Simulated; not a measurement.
# MoS2: stress in a strained cell

MoS2 is deformed so: zz strain of -3 %. What stress and forces result, by LAPW, PAW and all-electron datasets made for the crystal?

Program: an electronic-structure code. Level of theory: DFT LDA, scalar-relativistic. These are calculated values, not measurements.

**1. The starting structure**

Symmetry: P6_3/mmc, No. 194, hexagonal system. The conventional cell has a = 3.161 Å, b = 3.161 Å, c = 12.295 Å, α = 90.00°, β = 90.00°, γ = 120.00°. Around Mo (site symmetry -6m2) lie 6 S at 2.37 Å. Around S (site symmetry 3m) lie 3 Mo at 2.37 Å.

Coordinates:

```
CELL_PARAMETERS angstrom
3.16100 0.00000 0.00000
-1.58050 2.73751 0.00000
0.00000 0.00000 12.29500
ATOMIC_POSITIONS crystal
Mo 0.33333 0.66667 0.25000
Mo 0.66667 0.33333 0.75000
S 0.33333 0.66667 0.62750
S 0.66667 0.33333 0.12750
S 0.33333 0.66667 0.87250
S 0.66667 0.33333 0.37250
```

Atoms are numbered in the order of the input: Mo1, Mo2, S3, S4, S5, S6.

**2. The deformed structure**

Space group P6_3/mmc before, P6_3/mmc after.

**3. Full-potential LAPW**

File input.yaml:

```yaml
crystal:
  lattice:
    - [3.1610016016, 0.0, 0.0]
    - [-1.5805008008, 2.7375076884, 0.0]
    - [0.0, 0.0, 11.92615]
  atoms:
    - { symbol: Mo, position: [0.3333333333, 0.6666666667, 0.25] }
    - { symbol: Mo, position: [0.6666666667, 0.3333333333, 0.75] }
    - { symbol: S, position: [0.3333333333, 0.6666666667, 0.6275] }
    - { symbol: S, position: [0.6666666667, 0.3333333333, 0.1275] }
    - { symbol: S, position: [0.3333333333, 0.6666666667, 0.8725] }
    - { symbol: S, position: [0.6666666667, 0.3333333333, 0.3725] }
kpoints:
  mp_grid: { grid: [10, 10, 3] }
  band_path:
    path:
      - [0.0, 0.0, 0.0]
      - [0.5, 0.0, 0.0]
      - [0.3333333333, 0.3333333333, 0.0]
      - [0.0, 0.0, 0.0]
      - [0.0, 0.0, 0.5]
      - [0.5, 0.0, 0.5]
      - [0.3333333333, 0.3333333333, 0.5]
      - [0.0, 0.0, 0.5]
      - [0.5, 0.0, 0.5]
    npoints: 5
scf:
  occupations: { method: fermi_dirac, width: 0.03 }
hamiltonian:
  xc: lda
  pseudopotentials: { kind: all_electron, lapw: { basis_error: 0.001 } }
output:
  forces: true
  stress: true
  eigenvalues: true
```

On the command line:

```
$ dft run input.yaml --threads 2 --pin off --max-ram 8192MiB --backend cpu --events-out ev --progress --plain --runs-dir out
```

Standard output, cut to the lines that bear on the results:

```text
LAPW: plane waves up to 8.561 Å⁻¹, error target 1.0e-3 eV per atom; small_component_spin mean_spin; S in spheres of 1.042 Å, 14 of its electrons in bands, Dirac shells []; Mo in spheres of 1.295 Å, 30 of its electrons in bands, Dirac shells []
[...]
Pseudopotentials: kind: all_electron
Pseudopotential: Mo, LAPW, valence charge 30, Koelling and Harmon's equation, gaussian nucleus
Pseudopotential: S, LAPW, valence charge 14, Koelling and Harmon's equation, gaussian nucleus
Functional definition: SPW92
[...]
Crystal: 6 atoms, lattice volume = 103.200 Å³
Basis set: ecut = 279.2063823871321 eV, 1131 PW (Γ), exchange–correlation at level 2
Bands: 70, of which v1, the nominal top of the filled ones, is band 58 counted from 1 (57 counted from 0)
Symmetry: 24 space group operations
Space group: P63/mmc (ITA 194), of the structure as read, at distance tolerance 4.7e-5 Å
k-points: 28 of 300
[...]
SCF iter   1: F=—  HF=-263458.808185 eV  |F-HF|=—  |Δ(HF+E_count)|=         —  Δρ=6.53e-2  dr2=5.52e0  ethr=4.75e-3  ⟨swp⟩=2.0  Hψ=13123  notcnv=0
[...]
the basis was enlarged: its passes take 2.4 MiB over the memory plan, 2 of 2 planned eigensolver slots
[...]
SCF iter   8: F=-263456.178846 eV  HF=-263456.178846 eV  |F-HF|=2.79e-9  |Δ(HF+E_count)|=   1.29e-7  Δρ=3.37e-6  dr2=8.63e-9  ethr=9.36e-10  ⟨swp⟩=2.0  Hψ=5492  notcnv=0
[...]
NSCF: frozen V_eff on 41 k-points
SCF converged after 8 iterations
Free energy (F): -263456.178846 eV
[...]
E sigma→0 (E₀):  -263456.178840 eV
Entropy (-TS):   -0.000013 eV (-0.002 meV/atom)
Fermi energy:    13.237074 eV
[...]
--- Forces (eV/Å), atoms counted from 1 ---
  atom   1  Mo     0.00000000    -0.00000000     0.00000000
  atom   2  Mo     0.00000000     0.00000000     0.00000000
  atom   3  S      0.00000000    -0.00000000    -1.75920434
  atom   4  S     -0.00000000     0.00000000    -1.75920434
  atom   5  S      0.00000000    -0.00000000     1.75920434
  atom   6  S      0.00000000     0.00000000     1.75920434
[...]
--- Stress (GPa, compression-positive) ---
        2.418495      -0.000000       0.000000
       -0.000000       2.418495       0.000000
        0.000000       0.000000      15.484791
  P = ⅓ Tr σ = 6.7739 GPa (67.739 kbar)
--- Band table (eV; the first three rows and the last of 28) ---
[...]
```

Wall time 34 s (2 threads of Intel Xeon Platinum 8375C at 2.90GHz (Ice Lake), shared host); peak memory 0.66 GiB.

Read from it: pressure 6.77 GPa; gap 0.24 eV, indirect from Γ to K; largest force 1.759 eV/Å.

**4. Frozen-core PAW**

input.yaml, as its differences from that of step 3:

```diff
@@ -14,14 +14,2 @@
   mp_grid: { grid: [10, 10, 3] }
-  band_path:
-    path:
-      - [0.0, 0.0, 0.0]
-      - [0.5, 0.0, 0.0]
-      - [0.3333333333, 0.3333333333, 0.0]
-      - [0.0, 0.0, 0.0]
-      - [0.0, 0.0, 0.5]
-      - [0.5, 0.0, 0.5]
-      - [0.3333333333, 0.3333333333, 0.5]
-      - [0.0, 0.0, 0.5]
-      - [0.5, 0.0, 0.5]
-    npoints: 5
 scf:
@@ -30,3 +18,3 @@
   xc: lda
-  pseudopotentials: { kind: all_electron, lapw: { basis_error: 0.001 } }
+  pseudopotentials: { kind: paw }
 output:
@@ -35 +23,2 @@
   eigenvalues: true
+  efg: { contact_densities: true }
```

On the command line:

```
$ dft run input.yaml --threads 2 --pin off --max-ram 8192MiB --backend cpu --events-out ev --progress --plain --runs-dir out
```

Standard output:

```text
Mo: output.efg is read without spin–orbit coupling, which moves field gradients at and beside such atoms by some per cent and up to a factor of two; PAW files take it under magnetization.noncollinear and magnetization.spin_orbit
Engine: dft
Pseudopotentials: kind: paw
Pseudopotential: Mo, paw, valence charge 14, recommended cutoff 420 eV (normal)
Pseudopotential: S, paw, valence charge 6, recommended cutoff 420 eV (normal)
[... 1 set-up line as earlier in the session ...]
  exchange = slater_x
  correlation = pw_c
Crystal: 6 atoms, lattice volume = 103.200 Å³
Basis set: ecut = 420 eV, 2019 PW (Γ)
Bands: 32, of which v1, the nominal top of the filled ones, is band 26 counted from 1 (25 counted from 0)
[... 2 set-up lines as earlier in the session ...]
k-points: 28 of 300
Non-local potential: Mo, projectors of the file, l = 0: 3, l = 1: 2, l = 2: 2, l = 3: 1
Non-local potential: S, projectors of the file, l = 0: 2, l = 1: 2, l = 2: 2
PAW form: soft (Blöchl's): semilocal exchange-correlation on the pseudo side does not see the compensation charge
PAW frozen core: Mo, regenerated for the run's functional, and the local potential with it (the file was generated under x = pbe(κ = 0.804, μ = 0.2195149727645171), c = pbe(β = 0.06672455060314922))
PAW frozen core: S, regenerated for the run's functional, and the local potential with it (the file was generated under x = pbe(κ = 0.804, μ = 0.2195149727645171), c = pbe(β = 0.06672455060314922))
PAW one-centre angular grid: Mo, 590 points (default); XC on 64 Gauss nodes
PAW one-centre angular grid: S, 110 points (default); XC on 64 Gauss nodes
Initial density: superposition of atomic densities (neutral atoms: chi_scale 0, normalization atom), corrected by the library's trained network
Initial wavefunctions: pseudopotential atomic-orbital guess
Functional: x = slater, c = lda
SCF iter   1: F=—  HF=-13169.481844 eV  |F-HF|=—  |Δ(HF+E_count)|=         —  Δρ=7.88e-3  dr2=2.89e-2  ethr=1.77e-3  ⟨swp⟩=7.1  Hψ=4025  notcnv=0
preconditioner: auto → Resta (q_TF=auto, 2.434 Å⁻¹)  ε∞=8.4  [insulator: Δε(μ)=0.406 eV  Ē_g=8.080 eV  σ=0.030 eV  W_gap=0.99  n_scr=26 (ndim 8)  ℏωp=21.9 eV  f_vac=0.018  D(μ)=0.00/eV (n_scr^D=0)  ε∞_Penn≈8.4]
SCF iter   2: F=—  HF=-13169.481650 eV  |F-HF|=—  |Δ(HF+E_count)|=   1.94e-4  Δρ=4.28e-3  dr2=6.74e-3  ethr=5.56e-5  ⟨swp⟩=2.1  Hψ=1720  notcnv=0  defer=34
SCF iter   3: F=—  HF=-13169.481843 eV  |F-HF|=—  |Δ(HF+E_count)|=   1.93e-4  Δρ=1.64e-3  dr2=1.75e-3  ethr=1.30e-5  ⟨swp⟩=1.6  Hψ=952  notcnv=0  defer=34
SCF iter   4: F=—  HF=-13169.481724 eV  |F-HF|=—  |Δ(HF+E_count)|=   1.19e-4  Δρ=2.21e-4  dr2=1.37e-4  ethr=3.37e-6  ⟨swp⟩=2.5  Hψ=1287  notcnv=0  defer=34
SCF iter   5: F=—  HF=-13169.481713 eV  |F-HF|=—  |Δ(HF+E_count)|=   1.12e-5  Δρ=5.77e-5  dr2=3.93e-6  ethr=2.63e-7  ⟨swp⟩=2.0  Hψ=1237  notcnv=0  defer=34
SCF iter   6: F=—  HF=-13169.481718 eV  |F-HF|=—  |Δ(HF+E_count)|=   4.85e-6  Δρ=1.83e-5  dr2=3.79e-7  ethr=7.57e-9  ⟨swp⟩=2.0  Hψ=1298  notcnv=0  defer=34
SCF iter   7: F=-13169.481718 eV  HF=-13169.481718 eV  |F-HF|=6.60e-10  |Δ(HF+E_count)|=   9.10e-8  Δρ=3.29e-6  dr2=1.38e-8  ethr=1.92e-10  ⟨swp⟩=8.3  Hψ=3570  notcnv=0
SCF 1 converged in 7 iterations: F = -13169.481718 eV  dr2 = 1.38e-8
SCF converged after 7 iterations
Free energy (F): -13169.481718 eV
Harris-Foulkes:  -13169.481718 eV  (|F-HF|=6.60e-10)
Internal energy: -13169.481704 eV  (E = F + TS)
E sigma→0 (E₀):  -13169.481711 eV
Entropy (-TS):   -0.000015 eV (-0.002 meV/atom)
Fermi energy:    11.863236 eV
--- Per-component energies (eV) ---
  E_band       = -300.225058
  E_kinetic    = 1326.771406
  E_local      = -3970.076973  (includes V_loc(G=0)·N_el)
  E_nonlocal   = 413.635044
  E_hartree    = 1531.527072
  E_xc         = -756.134634
  E_vxc        = -816.379583  (∫ρ·V_xc dr)
  E_paw        = -8454.489592  (= ΣΔE_a)
  E_vpaw       = -317.233060  (= ΣTr[D̂ρ^β])
  E_aug_tail   = 0.000038  (compensation charges beyond the density's cutoff)
  E_ewald      = -3262.272488
  E_core_change = 1.558423  (= ΣΔE_core)
  E_smearing   = -0.000015  (= −TS)
  E_closure    = -0.000000  (closes the sum)
  Σ components = -13169.481718   (vs F -13169.481718, Δ=0.00e0)
--- Forces (eV/Å), atoms counted from 1 ---
  atom   1  Mo    -0.00000000    -0.00000000     0.00000000
  atom   2  Mo     0.00000000     0.00000000     0.00000000
  atom   3  S      0.00000000     0.00000000    -1.75349431
  atom   4  S     -0.00000000    -0.00000000    -1.75349431
  atom   5  S      0.00000000     0.00000000     1.75349431
  atom   6  S     -0.00000000    -0.00000000     1.75349431
  max |Σ_I F_I| component: 2.22e-16 eV/Å
--- Stress (GPa, compression-positive) ---
        2.352093      -0.000000       0.000000
        0.000000       2.352093       0.000000
        0.000000       0.000000      15.423340
  P = ⅓ Tr σ = 6.7092 GPa (67.092 kbar)
--- PAW observables at the nuclei: V_zz in 10²¹ V/m², potentials from the cell's mean, atoms counted from 1 ---
  atom   1  Mo V_zz =   -10.652338   η = 0.0000   by run symmetry: allowed
            electrostatic potential = -6352.224693 V   contact ρ = 592715.241344 e/Å³
  atom   2  Mo V_zz =   -10.652338   η = 0.0000   by run symmetry: allowed
            electrostatic potential = -6352.224693 V   contact ρ = 592715.241344 e/Å³
  atom   3  S  V_zz =    -6.926675   η = 0.0000   by run symmetry: allowed
            electrostatic potential = -1637.589101 V   contact ρ = 19606.988990 e/Å³
  atom   4  S  V_zz =    -6.926675   η = 0.0000   by run symmetry: allowed
            electrostatic potential = -1637.589101 V   contact ρ = 19606.988990 e/Å³
  atom   5  S  V_zz =    -6.926675   η = 0.0000   by run symmetry: allowed
            electrostatic potential = -1637.589101 V   contact ρ = 19606.988990 e/Å³
  atom   6  S  V_zz =    -6.926675   η = 0.0000   by run symmetry: allowed
            electrostatic potential = -1637.589101 V   contact ρ = 19606.988990 e/Å³
--- Band table (eV; the first three rows and the last of 28) ---
  k-point 0: bands = ["-50.0871", "-50.0871", "-24.3401", "-24.3400", "-24.1267", "-24.1267", "-24.1267", "-24.1267", "-4.0435", "-3.8007", "-2.4122", "-1.9476", "4.0025", "5.0698", "7.3110", "7.3110", "7.3222", "7.3222", "7.9655", "8.6078", "8.6078", "8.6529", "8.6529", "10.4003", "10.4407", "11.6996", "13.4047", "13.4047", "13.4155", "13.4155", "13.8607", "13.8607"]
  k-point 1: bands = ["-50.0871", "-50.0871", "-24.3401", "-24.3400", "-24.1267", "-24.1267", "-24.1267", "-24.1267", "-3.9920", "-3.8725", "-2.2882", "-2.0580", "4.2249", "4.7421", "7.3137", "7.3137", "7.3193", "7.3193", "8.4473", "8.6191", "8.6191", "8.6416", "8.6416", "9.4309", "11.1636", "11.5753", "13.4049", "13.4049", "13.4098", "13.4098", "13.9117", "13.9117"]
  k-point 2: bands = ["-50.0829", "-50.0829", "-24.3315", "-24.3313", "-24.1697", "-24.1697", "-24.1363", "-24.1363", "-3.8846", "-3.6436", "-2.3544", "-1.9123", "4.1652", "5.2193", "7.0176", "7.0391", "7.4502", "7.4777", "7.4959", "8.1886", "8.3704", "8.4216", "9.0298", "10.3825", "10.5452", "11.3029", "13.2361", "13.3207", "13.5624", "13.6478", "13.6748", "13.7394"]
  k-point 27: bands = ["-50.0383", "-50.0383", "-24.4772", "-24.4772", "-24.3731", "-24.3731", "-24.2390", "-24.2390", "-1.7392", "-1.7167", "-1.4951", "-1.4714", "4.7096", "4.7852", "5.3517", "5.4533", "6.4160", "6.4818", "6.7185", "6.8235", "7.5838", "7.7679", "8.6784", "8.8605", "10.1934", "10.2677", "12.1287", "12.1414", "13.6452", "14.0293", "14.3203", "14.3662"]
```

Wall time 3.2 s (2 threads of Intel Xeon Platinum 8375C at 2.90GHz (Ice Lake), shared host); peak memory 0.46 GiB.

Result: pressure 6.71 GPa; gap on the k mesh 0.42 eV; largest force 1.753 eV/Å; Vzz Mo1 -10.65 (η = 0.00), S3 -6.93 (η = 0.00) (10²¹ V/m²).

(Part 1 of 2 ends here.)
